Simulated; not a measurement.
**C5H2BClF6O3: single points with varied inputs**

Aim: run C5H2BClF6O3 under a spread of inputs, and see what each costs and gives.

Computed with an electronic-structure code, Gaussian basis. Level: the settings change from run to run.

### Step 1. The relaxed structure

The geometry comes from an earlier relaxation with PBE0-D4 in a triple-zeta def2 set; it is a stationary point, not always the lowest conformer.

SMILES `O[B-]1(Cl)OC(C(F)(F)F)=CC(C(F)(F)F)=[O+]1`, 18 atoms, charge 0, spin multiplicity 1.

Atoms are counted from 1 here; the program's logs count them from 0.

Bond lengths: O1–B2 1.375 Å, O1–H17 0.957 Å, B2–Cl3 1.835 Å, B2–O4 1.534 Å, B2–O16 1.534 Å, O4–C5 1.263 Å, C5–C6 1.529 Å, C5–C10 1.383 Å, C6–F7 1.326 Å, C6–F8 1.331 Å, C6–F9 1.328 Å, C10–C11 1.383 Å, C10–H18 1.076 Å, C11–C12 1.529 Å, C11–O16 1.263 Å, C12–F13 1.326 Å, C12–F14 1.331 Å, C12–F15 1.328 Å. Angles: B2–O1–H17 113.3°, O1–B2–Cl3 117.6°, O1–B2–O4 109.6°, O1–B2–O16 109.6°, Cl3–B2–O4 106.8°, Cl3–B2–O16 106.8°, O4–B2–O16 105.6°, B2–O4–C5 122.4°, O4–C5–C6 113.8°, O4–C5–C10 124.6°, C6–C5–C10 121.5°, C5–C6–F7 110.0°, C5–C6–F8 111.0°, C5–C6–F9 109.9°, F7–C6–F8 108.5°, F7–C6–F9 108.8°, F8–C6–F9 108.5°, C5–C10–C11 115.3° and more.

### Step 2. r2SCAN/def2-SVPD

Options: a point charge of -1.00 e beside it, high accuracy, the search for lower states set to light.

The input, in.yaml:

```yaml
crystal:
  periodic: [false, false, false]
  atoms:
    - {symbol: O, position_ang: [1.017933, -0.414519, 2.789407]}
    - {symbol: B, position_ang: [0.081378, -0.536980, 1.790291]}
    - {symbol: Cl, position_ang: [-1.482003, -1.409842, 2.192102]}
    - {symbol: O, position_ang: [-0.306413, 0.854665, 1.274137]}
    - {symbol: C, position_ang: [-0.511537, 1.090786, 0.049965]}
    - {symbol: C, position_ang: [-1.058283, 2.492071, -0.225915]}
    - {symbol: F, position_ang: [-2.195417, 2.673538, 0.431329]}
    - {symbol: F, position_ang: [-1.287924, 2.666843, -1.525037]}
    - {symbol: F, position_ang: [-0.181473, 3.405616, 0.173919]}
    - {symbol: C, position_ang: [-0.229775, 0.209467, -0.977975]}
    - {symbol: C, position_ang: [0.451267, -0.934915, -0.604567]}
    - {symbol: C, position_ang: [1.027492, -1.897095, -1.644187]}
    - {symbol: F, position_ang: [0.563185, -3.121571, -1.437146]}
    - {symbol: F, position_ang: [0.695507, -1.521406, -2.876913]}
    - {symbol: F, position_ang: [2.352075, -1.919651, -1.552686]}
    - {symbol: O, position_ang: [0.700186, -1.264407, 0.589513]}
    - {symbol: H, position_ang: [0.744614, -0.813997, 3.615005]}
    - {symbol: H, position_ang: [-0.418512, 0.452995, -2.009338]}
basis:
  gaussian: {orbitals: def2-SVPD, point_charges: [{charge: -1.00, position_ang: [5.146, 0.305, 0.494]}]}
hamiltonian: {xc: {name: r2SCAN}}
accuracy: high
scf: {lower_state_search: light}
output: {forces: true}
```

Launch:

```console
$ dft run in.yaml --threads 10 --pin off --events-out ev --progress --plain --max-ram 110592MiB --backend cuda --devices 0, --max-vram 75GiB
```

Output, cut to the lines that bear on the results:

```text
Functional definition: r2SCAN
  name "r2SCAN"
  cite "Furness, Kaplan, Ning, Perdew & Sun, J. Phys. Chem. Lett. 11, 8208 (2020) doi:10.1021/acs.jpclett.0c02405"
  cite "Furness, Kaplan, Ning, Perdew & Sun, J. Phys. Chem. Lett. 11, 9248 (2020) doi:10.1021/acs.jpclett.0c03077"
  parent r2scan
[...]
7356 factors; integrals over basis functions are off by at most 3.2e-8 eV
[...]
mean field -40825.57626767 eV, -1500.3122552673 hartree, gradient 5.9e-8 eV, S^2 0.000000; 0 other end points of the search recorded, 0 dependent functions left out
[...]
reference -40825.57626908 eV, -1500.3122553192 hartree; 66, 66 occupied and 304, 304 virtual orbitals, 7356 factors
Total energy: -40825.57626908 eV, -1500.3122553192 hartree
Atom 0 at     1.017933    -0.414519     2.789407 Å, force    -0.282221    -0.018335    -0.023883 eV/Å
Atom 1 at     0.081378    -0.536980     1.790291 Å, force     0.849370     0.258723     0.053874 eV/Å
Atom 2 at    -1.482003    -1.409842     2.192102 Å, force    -0.486075    -0.253413     0.114566 eV/Å
Atom 3 at    -0.306413     0.854665     1.274137 Å, force    -0.053390    -0.027863     0.570012 eV/Å
Atom 4 at    -0.511537     1.090786     0.049965 Å, force    -0.106463     0.337757    -0.365459 eV/Å
Atom 5 at    -1.058283     2.492071    -0.225915 Å, force     0.507766    -0.419165     0.109633 eV/Å
Atom 6 at    -2.195417     2.673538     0.431329 Å, force    -0.572081     0.137816     0.297287 eV/Å
Atom 7 at    -1.287924     2.666843    -1.525037 Å, force    -0.158208     0.108130    -0.533257 eV/Å
Atom 8 at    -0.181473     3.405616     0.173919 Å, force     0.184309     0.317435     0.126685 eV/Å
Atom 9 at    -0.229775     0.209467    -0.977975 Å, force    -0.225397     0.181234    -0.119008 eV/Å
Atom 10 at     0.451267    -0.934915    -0.604567 Å, force     0.319462    -0.377385    -0.243144 eV/Å
Atom 11 at     1.027492    -1.897095    -1.644187 Å, force     0.754776     0.393717     0.414497 eV/Å
Atom 12 at     0.563185    -3.121571    -1.437146 Å, force    -0.332415    -0.631014     0.079453 eV/Å
Atom 13 at     0.695507    -1.521406    -2.876913 Å, force    -0.275857     0.150444    -0.604403 eV/Å
Atom 14 at     2.352075    -1.919651    -1.552686 Å, force    -0.018932    -0.023518     0.010383 eV/Å
Atom 15 at     0.700186    -1.264407     0.589513 Å, force    -0.094976    -0.164205     0.341600 eV/Å
Atom 16 at     0.744614    -0.813997     3.615005 Å, force     0.063187    -0.056078     0.149311 eV/Å
Atom 17 at    -0.418512     0.452995    -2.009338 Å, force    -0.008106     0.079350    -0.293960 eV/Å
Dipole moment:     0.374376     0.161678    -0.437765 e Å
```

It took 7 s on 1 × H100 with 10 threads of AMD EPYC 7R13, shared host; peak host memory 1.9 GiB.

Largest force 0.947 eV/Å, dipole 2.87 D.

### Step 3. wB97X/x2c-TZVPPall

in.yaml: that of step 2 with these lines changed.

```diff
@@ -22,6 +22,3 @@
 basis:
-  gaussian: {orbitals: def2-SVPD, point_charges: [{charge: -1.00, position_ang: [5.146, 0.305, 0.494]}]}
-hamiltonian: {xc: {name: r2SCAN}}
-accuracy: high
-scf: {lower_state_search: light}
-output: {forces: true}
+  gaussian: {orbitals: x2c-TZVPPall}
+hamiltonian: {xc: {name: wB97X}}
```

Same command.

Output, cut to the lines that bear on the results:

```text
Functional definition: wB97X
  name "wB97X"
  cite "Chai & Head-Gordon, J. Chem. Phys. 128, 084106 (2008) doi:10.1063/1.2834918"
  cite "Becke, J. Chem. Phys. 107, 8554 (1997) doi:10.1063/1.475007"
[...]
  # The coefficients of nought are those of the uniform gas.
[...]
      + exact_x_lr(omega)
[...]
      + integral(e_c_pw_opposite_spin*poly(b97_u_opposite, 1, cos1, cos2, cos3, cos4))
2874 factors; their error is unknown
566 factors; integrals over basis functions are off by at most 4.5e-6 eV
[...]
mean field -40928.20724758 eV, -1504.0838742134 hartree, gradient 2.4e-5 eV, S^2 0.000000; 0 other end points of the search recorded, 0 dependent functions left out
reference -40928.20721105 eV, -1504.0838728709 hartree; 66, 66 occupied and 469, 469 virtual orbitals, 2874 factors
Total energy: -40928.20721105 eV, -1504.0838728709 hartree
Relativity: scalar
```

It took 3.4 s on 1 × H100 with 10 threads of AMD EPYC 7R13, shared host.

### Step 4. BHLYP/STO-3G

Options: multiplicity 3, restricted open-shell orbitals, a grid of angular degree 11, D4 dispersion.

in.yaml: that of step 3 with these lines changed.

```diff
@@ -22,3 +22,5 @@
 basis:
-  gaussian: {orbitals: x2c-TZVPPall}
-hamiltonian: {xc: {name: wB97X}}
+  gaussian: {orbitals: STO-3G, final_grid: {core_spheres: 5, valence_spheres: 4, degree: 11}}
+magnetization: {spin_polarized: false, initial_magnetization: 2}
+hamiltonian: {xc: {name: BHLYP}, dispersion: d4}
+output: {forces: true}
```

Launch:

```console
$ dft run in.yaml --threads 10 --pin off --events-out ev --progress --plain --max-ram 110592MiB --backend cpu
```

Output, cut to the lines that bear on the results:

```text
Functional definition: BHLYP
  name "BHLYP"
  cite "Becke, J. Chem. Phys. 98, 1372 (1993) doi:10.1063/1.464304"
  cite "Becke, Phys. Rev. A 38, 3098 (1988) doi:10.1103/PhysRevA.38.3098"
  cite "Lee, Yang & Parr, Phys. Rev. B 37, 785 (1988) doi:10.1103/PhysRevB.37.785"
[...]
1253 factors; integrals over basis functions are off by at most 4.4e-5 eV
[...]
mean field -40319.18152346 eV, -1481.7025916645 hartree, gradient 3.0e-5 eV, S^2 2.000000; 4 other end points of the search recorded, 0 dependent functions left out
[...]
reference -40319.18170156 eV, -1481.7025982094 hartree; 67, 65 occupied and 19, 21 virtual orbitals, 1253 factors
Total energy: -40319.88076763 eV, -1481.7282884137 hartree
Atom 0 at     1.017933    -0.414519     2.789407 Å, force     1.023487     1.141962    -2.004847 eV/Å
[...]
Atom 8 at    -0.181473     3.405616     0.173919 Å, force     2.638044     2.783117     1.233020 eV/Å
Atom 9 at    -0.229775     0.209467    -0.977975 Å, force     0.227920     0.065414     0.122938 eV/Å
Atom 10 at     0.451267    -0.934915    -0.604567 Å, force    -0.519118     0.045216    -5.382082 eV/Å
Atom 11 at     1.027492    -1.897095    -1.644187 Å, force    -1.097596     1.128578     1.178138 eV/Å
Atom 12 at     0.563185    -3.121571    -1.437146 Å, force    -1.269244    -3.525347     0.640250 eV/Å
Atom 13 at     0.695507    -1.521406    -2.876913 Å, force    -1.056399     1.256696    -3.391602 eV/Å
Atom 14 at     2.352075    -1.919651    -1.552686 Å, force     4.014516    -0.100615     0.278899 eV/Å
Atom 15 at     0.700186    -1.264407     0.589513 Å, force     0.985976    -1.507625     6.174600 eV/Å
Atom 16 at     0.744614    -0.813997     3.615005 Å, force    -0.836550    -1.015039     1.890751 eV/Å
Atom 17 at    -0.418512     0.452995    -2.009338 Å, force    -0.155947     0.167176    -0.746562 eV/Å
Dipole moment:     0.148475     0.209095    -0.431538 e Å
```

Wall time 3.4 s (10 threads of AMD EPYC 7R13, shared host).

Largest force 6.432 eV/Å, dipole 2.41 D.

### Step 5. B97M-V/def2-mTZVP

Set apart from the defaults: density fitting with def2-universal-jkfit.

in.yaml: that of step 4 with these lines changed.

```diff
@@ -22,5 +22,4 @@
 basis:
-  gaussian: {orbitals: STO-3G, final_grid: {core_spheres: 5, valence_spheres: 4, degree: 11}}
-magnetization: {spin_polarized: false, initial_magnetization: 2}
-hamiltonian: {xc: {name: BHLYP}, dispersion: d4}
+  gaussian: {orbitals: def2-mTZVP, fitting: {mean_field: def2-universal-jkfit}}
+hamiltonian: {xc: {name: B97M-V}}
 output: {forces: true}
```

Launch:

```console
$ dft run in.yaml --threads 10 --pin off --events-out ev --progress --plain --max-ram 110592MiB --backend cuda --devices 0, --max-vram 75GiB
```

Output, cut to the lines that bear on the results:

```text
Functional definition: B97M-V
  name "B97M-V"
  cite "Mardirossian & Head-Gordon, J. Chem. Phys. 142, 074111 (2015) doi:10.1063/1.4907719"
  cite "Becke, J. Chem. Phys. 107, 8554 (1997) doi:10.1063/1.475007"
  cite "Vydrov & Van Voorhis, J. Chem. Phys. 133, 244103 (2010) doi:10.1063/1.3521275"
  # Of w^i u^j: cxij and so on, Table III.
[...]
  gx(w, u) = cx00 + cx01*u + cx02*u^2 + (cx10 + cx11*u)*w
  gss(w, u) = css00 + css02*u^2 + css10*w + (css32*w^3 + css42*w^4)*u^2
  gos(w, u) = cos00 + cos01*u + cos03*u^3 + cos10*w + cos32*w^3*u^2
[...]
      + integral(e_c_pw_mod_opposite_spin*gos(b97_w_opposite, b97_u_opposite)) + vv10(b, c)
1307 factors; integrals over basis functions are off by at most 1.6e0 eV
[...]
mean field -40863.56331144 eV, -1501.7082533775 hartree, gradient 2.4e-5 eV, S^2 0.000000; 0 other end points of the search recorded, 0 dependent functions left out
[...]
Atom 8 at    -0.181473     3.405616     0.173919 Å, force     0.147720     0.198439     0.078015 eV/Å
Atom 9 at    -0.229775     0.209467    -0.977975 Å, force     0.001313     0.001561    -0.003245 eV/Å
Atom 10 at     0.451267    -0.934915    -0.604567 Å, force    -0.072224     0.054206    -0.642155 eV/Å
Atom 11 at     1.027492    -1.897095    -1.644187 Å, force    -0.211348     0.344556     0.390780 eV/Å
Atom 12 at     0.563185    -3.121571    -1.437146 Å, force    -0.065237    -0.249193     0.025568 eV/Å
Atom 13 at     0.695507    -1.521406    -2.876913 Å, force    -0.054324     0.061433    -0.233743 eV/Å
Atom 14 at     2.352075    -1.919651    -1.552686 Å, force     0.259246    -0.032110     0.002498 eV/Å
Atom 15 at     0.700186    -1.264407     0.589513 Å, force     0.142722    -0.155287     0.421900 eV/Å
Atom 16 at     0.744614    -0.813997     3.615005 Å, force    -0.024071    -0.031332     0.061639 eV/Å
Atom 17 at    -0.418512     0.452995    -2.009338 Å, force     0.033662    -0.026976     0.133363 eV/Å
Dipole moment:     0.018149     0.148952    -0.437247 e Å
```

Wall time 2.4 s (1 × H100 with 10 threads of AMD EPYC 7R13, shared host).

Largest force 0.649 eV/Å, dipole 2.22 D.

(Continued in part 2 of 2.)
